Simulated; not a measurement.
# CdTe: stress in a strained cell, part 2 of 2

CdTe is deformed so: equal xy, yz and zx engineering shear strains of +1 %. What stress and forces result, by LAPW, PAW and all-electron datasets made for the crystal?

DFT PBEsol; a Materials Project cell. «Crystal datasets» are all-electron PAW datasets made for this crystal.

## (5) All-electron PAW on datasets made for the crystal

input.yaml reads:

```yaml
crystal:
  lattice:
    - [4.6246684451, 0.0231233422, 0.0231233422]
    - [-2.2923088208, 3.9935186864, 0.0084637307]
    - [0.05249988, 0.05249988, 10.499976]
  atoms:
    - { symbol: Cd, position: [0.0, 0.493627, 0.6666666667] }
    - { symbol: Cd, position: [0.506373, 0.506373, 0.0] }
    - { symbol: Cd, position: [0.493627, 0.0, 0.3333333333] }
    - { symbol: Te, position: [0.0, 0.497123, 0.1666666667] }
    - { symbol: Te, position: [0.502877, 0.502877, 0.5] }
    - { symbol: Te, position: [0.497123, 0.0, 0.8333333333] }
kpoints:
  mp_grid: { grid: [9, 9, 4] }
scf:
  occupations: { method: fermi_dirac, width: 0.03 }
hamiltonian:
  xc: pbesol
  pseudopotentials: { kind: all_electron, datasets: crystal }
output:
  forces: true
  stress: true
  eigenvalues: true
  efg: { contact_densities: true }
```

Launch:

```console
dft run input.yaml --threads 2 --pin off --max-ram 8192MiB --backend cpu --events-out ev --progress --plain --runs-dir out
```

Log:

```text
hamiltonian.pseudopotentials.datasets: crystal makes datasets for this crystal and solves the spheres of its atoms anew in each pass: cutoff 240.0 eV, the density's 960.0 eV; for an error of 0.50 meV an atom under PBE, 3.0 meV for the cell; an energy difference from a run of another recipe may be off by several times the error for the cell, under r2SCAN by more, where some 0.1 meV an atom stays at smaller errors; Cd in spheres of 1.376 Å, 12 of its electrons in bands, 8 on its site; Te in spheres of 1.376 Å, 6 of its electrons in bands, 10 on its site; only band paths and densities of states list, in semicore columns, the levels of the semicore shells that are solved separately: 4s of Cd, 4p of Cd, 4d of Te
Cd, Te: output.efg is read without spin–orbit coupling, which moves field gradients at and beside such atoms by some per cent and up to a factor of two; PAW files take it under magnetization.noncollinear and magnetization.spin_orbit
Engine: dft
Pseudopotentials: kind: all_electron
Pseudopotential: Cd, paw, valence charge 20, recommended cutoff 240 eV (normal), Koelling and Harmon's equation, gaussian nucleus
Pseudopotential: Te, paw, valence charge 16, recommended cutoff 240 eV (normal), Koelling and Harmon's equation, gaussian nucleus
Functional definition: PBEsol
  exchange = pbesol_x
  correlation = pbesol_c
Crystal: 6 atoms, lattice volume = 194.468 Å³
Basis set: ecut = 240 eV, 1641 PW (Γ), exchange–correlation on 48×48×108 points (8 copies of the dense FFT grid, shifted against one another)
Bands: 33, of which v1, the nominal top of the filled ones, is band 27 counted from 1 (26 counted from 0)
Symmetry: 1 space group operations
Space group: P1 (ITA 1), of the structure as read, at distance tolerance 5.8e-5 Å
k-points: 163 of 324 (time reversal used)
Non-local potential: Cd, projectors of the file, l = 0: 1, l = 1: 1, l = 2: 2
Non-local potential: Te, projectors of the file, l = 0: 1, l = 1: 1
PAW form: soft (Blöchl's): semilocal exchange-correlation on the pseudo side does not see the compensation charge
PAW one-centre angular grid: Cd, 590 points (default); XC on its mesh's 1869 points in the sphere
PAW one-centre angular grid: Te, 110 points (default); XC on its mesh's 1857 points in the sphere
Initial density: superposition of atomic densities (neutral atoms: chi_scale 0, normalization atom)
Initial wavefunctions: pseudopotential atomic-orbital guess
Functional: x = pbesol(κ = 0.804, μ = 0.12345679012345678), c = pbesol(β = 0.046)
iter 1 solved again at ethr=4.52e-3 eV; its pass at ethr=1.00e-1 eV (dr2=2.44e0 eV) is discarded
SCF iter   1: F=—  HF=-1010915.536654 eV  |F-HF|=—  |Δ(HF+E_count)|=         —  Δρ=2.34e-2  dr2=2.38e0  ethr=4.52e-3  ⟨swp⟩=4.6  Hψ=28816  notcnv=0
preconditioner: auto → Resta (q_TF=auto, 2.204 Å⁻¹)  ε∞=5.7  [insulator: Δε(μ)=0.268 eV  Ē_g=9.055 eV  σ=0.030 eV  W_gap=0.98  n_scr=36 (ndim 8)  ℏωp=19.6 eV  f_vac=0.000  D(μ)=0.01/eV (n_scr^D=0)  ε∞_Penn≈5.7]
SCF iter   2: F=—  HF=-1010914.872391 eV  |F-HF|=—  |Δ(HF+E_count)|=   6.64e-1  Δρ=1.18e-2  dr2=4.77e-1  ethr=4.41e-3  ⟨swp⟩=3.1  Hψ=11422  notcnv=0  defer=8
preconditioner: auto → Kerker (q_TF=auto, 2.204 Å⁻¹)  [metal: Δε(μ)=0.050 eV  Ē_g=9.339 eV  σ=0.030 eV  W_gap=0.37  n_scr=36 (ndim 8)  ℏωp=19.6 eV  f_vac=0.000  D(μ)=0.13/eV (n_scr^D=0)]
iter 3 solved again at ethr=8.24e-5 eV; its pass at ethr=8.83e-4 eV (dr2=4.45e-2 eV) is discarded
SCF iter   3: F=—  HF=-1010914.745486 eV  |F-HF|=—  |Δ(HF+E_count)|=   1.27e-1  Δρ=4.08e-3  dr2=4.28e-2  ethr=8.24e-5  ⟨swp⟩=2.5  Hψ=24835  notcnv=0  defer=40
SCF iter   4: F=—  HF=-1010914.735238 eV  |F-HF|=—  |Δ(HF+E_count)|=   1.02e-2  Δρ=1.82e-3  dr2=4.49e-3  ethr=7.92e-5  ⟨swp⟩=3.3  Hψ=13732  notcnv=0  defer=37
SCF iter   5: F=—  HF=-1010914.741228 eV  |F-HF|=—  |Δ(HF+E_count)|=   5.99e-3  Δρ=6.22e-4  dr2=6.48e-4  ethr=8.31e-6  ⟨swp⟩=3.0  Hψ=10373  notcnv=0  defer=8
SCF iter   6: F=—  HF=-1010914.741341 eV  |F-HF|=—  |Δ(HF+E_count)|=   1.12e-4  Δρ=3.15e-4  dr2=1.85e-4  ethr=1.20e-6  ⟨swp⟩=2.0  Hψ=11332  notcnv=0  defer=4
SCF iter   7: F=—  HF=-1010914.741372 eV  |F-HF|=—  |Δ(HF+E_count)|=   3.11e-5  Δρ=6.33e-5  dr2=7.13e-6  ethr=3.43e-7  ⟨swp⟩=2.4  Hψ=9901  notcnv=0  defer=3
SCF iter   8: F=—  HF=-1010914.741383 eV  |F-HF|=—  |Δ(HF+E_count)|=   1.16e-5  Δρ=2.60e-5  dr2=1.76e-6  ethr=1.32e-8  ⟨swp⟩=3.0  Hψ=12290  notcnv=0  defer=1
SCF iter   9: F=—  HF=-1010914.741383 eV  |F-HF|=—  |Δ(HF+E_count)|=   8.08e-8  Δρ=6.19e-6  dr2=1.67e-7  ethr=3.26e-9  ⟨swp⟩=3.0  Hψ=13214  notcnv=0  defer=1
SCF iter  10: F=-1010914.741383 eV  HF=-1010914.741384 eV  |F-HF|=2.35e-8  |Δ(HF+E_count)|=   5.26e-8  Δρ=2.51e-6  dr2=4.18e-8  ethr=3.09e-10  ⟨swp⟩=3.0  Hψ=10453  notcnv=0  defer=1
SCF 1 converged in 10 iterations: F = -1010914.741384 eV  dr2 = 4.18e-8
  Residual-converged pass: ⟨swp⟩=3.4  Hψ=13713  notcnv=0  max |occ|·‖R‖ = 6.6e-6 eV (tolerance 6.7e-6 eV)  dr2=4.06e-8  dr2_onsite=4.85e-9  max |Δocc| = 1.2e-10
SCF converged after 10 iterations
Free energy (F): -1010914.741384 eV
Harris-Foulkes:  -1010914.741384 eV  (|F-HF|=2.35e-8)
Internal energy: -1010914.740800 eV  (E = F + TS)
E sigma→0 (E₀):  -1010914.741092 eV
Entropy (-TS):   -0.000585 eV (-0.097 meV/atom)
Past the cutoff: the bands carry plane waves up to 1.75 times it, of which those up to 1.5 times it add -0.000310 eV an atom, each by itself; the spheres take 0.000462 eV an atom off the energy for waves past 1.75 times it
By the cutoff:   a pressure is off by up to 0.007 GPa (1.2 times the spheres' own share and the shells' term, over an atom's volume, and 0.004 GPa: a bound that held against runs at twice the plane waves)
Past the cutoffs: a stress includes 0.0015 GPa for waves and charges beyond them, in addition to the slope of what the spheres take
In the spheres:  the bands' charges fall short by 4.1e-6 e at most (sound up to 1e-3), those of shells solved beside the bands by 3.6e-7 e (sound up to 5e-4)
Fermi energy:    9.522912 eV
--- Per-component energies (eV) ---
  The terms above E_closure are by the made datasets' own strengths, without shells solved beside the bands.
--- Forces (eV/Å), atoms counted from 1 ---
  atom   1  Cd     0.00452230     0.02019750     0.01974637
  atom   2  Cd     0.05498450    -0.03298764     0.02024798
  atom   3  Cd    -0.00540585    -0.04379636    -0.03986262
  atom   4  Te    -0.03225377     0.05710109     0.01856405
  atom   5  Te     0.00770355    -0.00030163     0.01457174
  atom   6  Te    -0.02954876    -0.00021398    -0.03326769
  max |Σ_I F_I| component: 1.98e-6 eV/Å
--- Stress (GPa, compression-positive) ---
       -2.546962      -0.200826      -0.239413
       -0.200826      -2.549747      -0.243460
       -0.239413      -0.243460      -2.872834
  P = ⅓ Tr σ = -2.6565 GPa (-26.565 kbar)
  It holds what live shells' own plane waves past their cutoff add
--- PAW observables at the nuclei: V_zz in 10²¹ V/m², potentials from the cell's mean, atoms counted from 1 ---
  atom   1  Cd V_zz =    +6.959281   η = 0.6309   by run symmetry: allowed
            electrostatic potential = -7702.804126 V   contact ρ = 1034364.031980 e/Å³
  atom   2  Cd V_zz =    +6.746221   η = 0.4923   by run symmetry: allowed
            electrostatic potential = -7702.823511 V   contact ρ = 1034364.100841 e/Å³
  atom   3  Cd V_zz =    +6.829932   η = 0.4879   by run symmetry: allowed
            electrostatic potential = -7702.814030 V   contact ρ = 1034363.980294 e/Å³
  atom   4  Te V_zz =   -13.971062   η = 0.6330   by run symmetry: allowed
            electrostatic potential = -8644.923861 V   contact ρ = 1466476.002079 e/Å³
  atom   5  Te V_zz =   -13.211811   η = 0.5955   by run symmetry: allowed
            electrostatic potential = -8644.903379 V   contact ρ = 1466475.849059 e/Å³
  atom   6  Te V_zz =   -13.569012   η = 0.6197   by run symmetry: allowed
            electrostatic potential = -8644.913966 V   contact ρ = 1466475.935793 e/Å³
--- Band table (eV; the first three rows and the last of 163) ---
  k-point 0: bands = ["-1.8127", "-1.2274", "-1.2087", "1.1105", "1.1178", "1.2544", "1.2616", "1.2710", "1.3105", "1.3227", "1.3475", "1.3541", "1.3559", "1.3669", "1.3726", "1.4183", "1.5096", "1.5117", "5.6375", "5.6624", "7.6976", "8.9229", "8.9494", "8.9518", "8.9842", "9.1369", "9.4126", "9.4525", "11.8473", "11.9001"]
  k-point 1: bands = ["-1.7655", "-1.4336", "-1.0462", "1.0706", "1.1760", "1.2467", "1.2591", "1.2754", "1.2916", "1.3254", "1.3419", "1.3454", "1.3553", "1.3591", "1.3928", "1.4238", "1.4676", "1.5679", "5.0723", "6.4684", "7.7945", "8.4304", "8.4829", "8.9324", "9.0067", "9.1162", "9.3379", "10.3534", "11.6197", "11.9785"]
  k-point 2: bands = ["-1.6418", "-1.6199", "-0.9801", "1.0552", "1.2356", "1.2428", "1.2439", "1.2638", "1.2697", "1.3302", "1.3352", "1.3438", "1.3513", "1.3609", "1.4010", "1.4372", "1.4433", "1.5986", "4.8583", "7.4119", "7.4314", "8.0720", "8.0721", "8.9336", "9.0521", "9.0693", "9.4949", "11.1038", "11.1238", "12.0080"]
  k-point 162: bands = ["-1.3038", "-1.1968", "-1.0797", "1.1738", "1.2093", "1.2359", "1.2895", "1.3136", "1.3325", "1.3338", "1.3535", "1.3734", "1.3851", "1.3963", "1.4163", "1.5477", "1.6678", "1.8433", "5.0044", "5.3728", "6.1421", "6.8578", "7.3999", "7.8412", "8.1884", "8.4790", "8.6319", "11.2298", "11.6527", "12.1138"]
```

Wall time 2.3 min (2 threads of Arm Neoverse V1, shared host); peak memory 2.7 GiB.

Read from it: pressure -2.66 GPa; no gap; largest force 0.068 eV/Å; Vzz Cd1 6.96 (η = 0.63), Cd2 6.75 (η = 0.49), Cd3 6.83 (η = 0.49), Te4 -13.97 (η = 0.63) (10²¹ V/m²).

## (6) Stress and forces compared

Stress (GPa, compression positive):

```
          method     xx     yy     zz     yz     xz     xy
            LAPW  -2.55  -2.55  -2.87  -0.24  -0.24  -0.20
             PAW  -2.56  -2.56  -2.88  -0.24  -0.24  -0.20
crystal datasets  -2.55  -2.55  -2.87  -0.24  -0.24  -0.20
```

Forces (eV/Å):

```
atom  LAPW x  LAPW y  LAPW z   PAW x   PAW y   PAW z  crystal datasets x  crystal datasets y  crystal datasets z
 Cd1   0.005   0.020   0.020   0.005   0.020   0.020               0.005               0.020               0.020
 Cd2   0.055  -0.033   0.020   0.055  -0.033   0.020               0.055              -0.033               0.020
 Cd3  -0.005  -0.044  -0.040  -0.005  -0.044  -0.040              -0.005              -0.044              -0.040
 Te4  -0.032   0.057   0.019  -0.032   0.057   0.019              -0.032               0.057               0.019
 Te5   0.008   0.000   0.015   0.008   0.000   0.015               0.008               0.000               0.015
 Te6  -0.030   0.000  -0.033  -0.029   0.000  -0.033              -0.030               0.000              -0.033
```

| method | pressure (GPa) | largest force (eV/Å) | Vzz Cd1 (10²¹ V/m²) | Vzz Cd2 (10²¹ V/m²) | Vzz Cd3 (10²¹ V/m²) | SCF cycles, by the record's count |
| --- | --- | --- | --- | --- | --- | --- |
| LAPW | -2.66 | 0.068 | – | – | – | 11 |
| PAW | -2.67 | 0.068 | 6.85 | 6.64 | 6.73 | 7 |
| crystal datasets | -2.66 | 0.068 | 6.96 | 6.75 | 6.83 | 10 |

## (7) What came out

What follows sums up all 2 parts.

```
                                 quantity                                              value
                                 pressure  LAPW -2.66, PAW -2.67, crystal datasets -2.66 GPa
largest shear or deviatoric stress (LAPW)                                           0.24 GPa
```

**Reading.** The largest part of the stress beyond the pressure is 0.24 GPa in size; the atoms are carried along and not relaxed. No run of the undeformed cell stands beside it, so pressure and stress hold what the given cell had before the change, as far as its symmetry allows. PAW: stress within 0.02 GPa of LAPW, forces within 1 meV/Å. Crystal datasets: stress within 0.01 GPa of LAPW, forces within 1 meV/Å. Spin-orbit coupling is left out, though the cell holds Te; in elements this heavy it can shift bands and gaps by tenths of an eV.
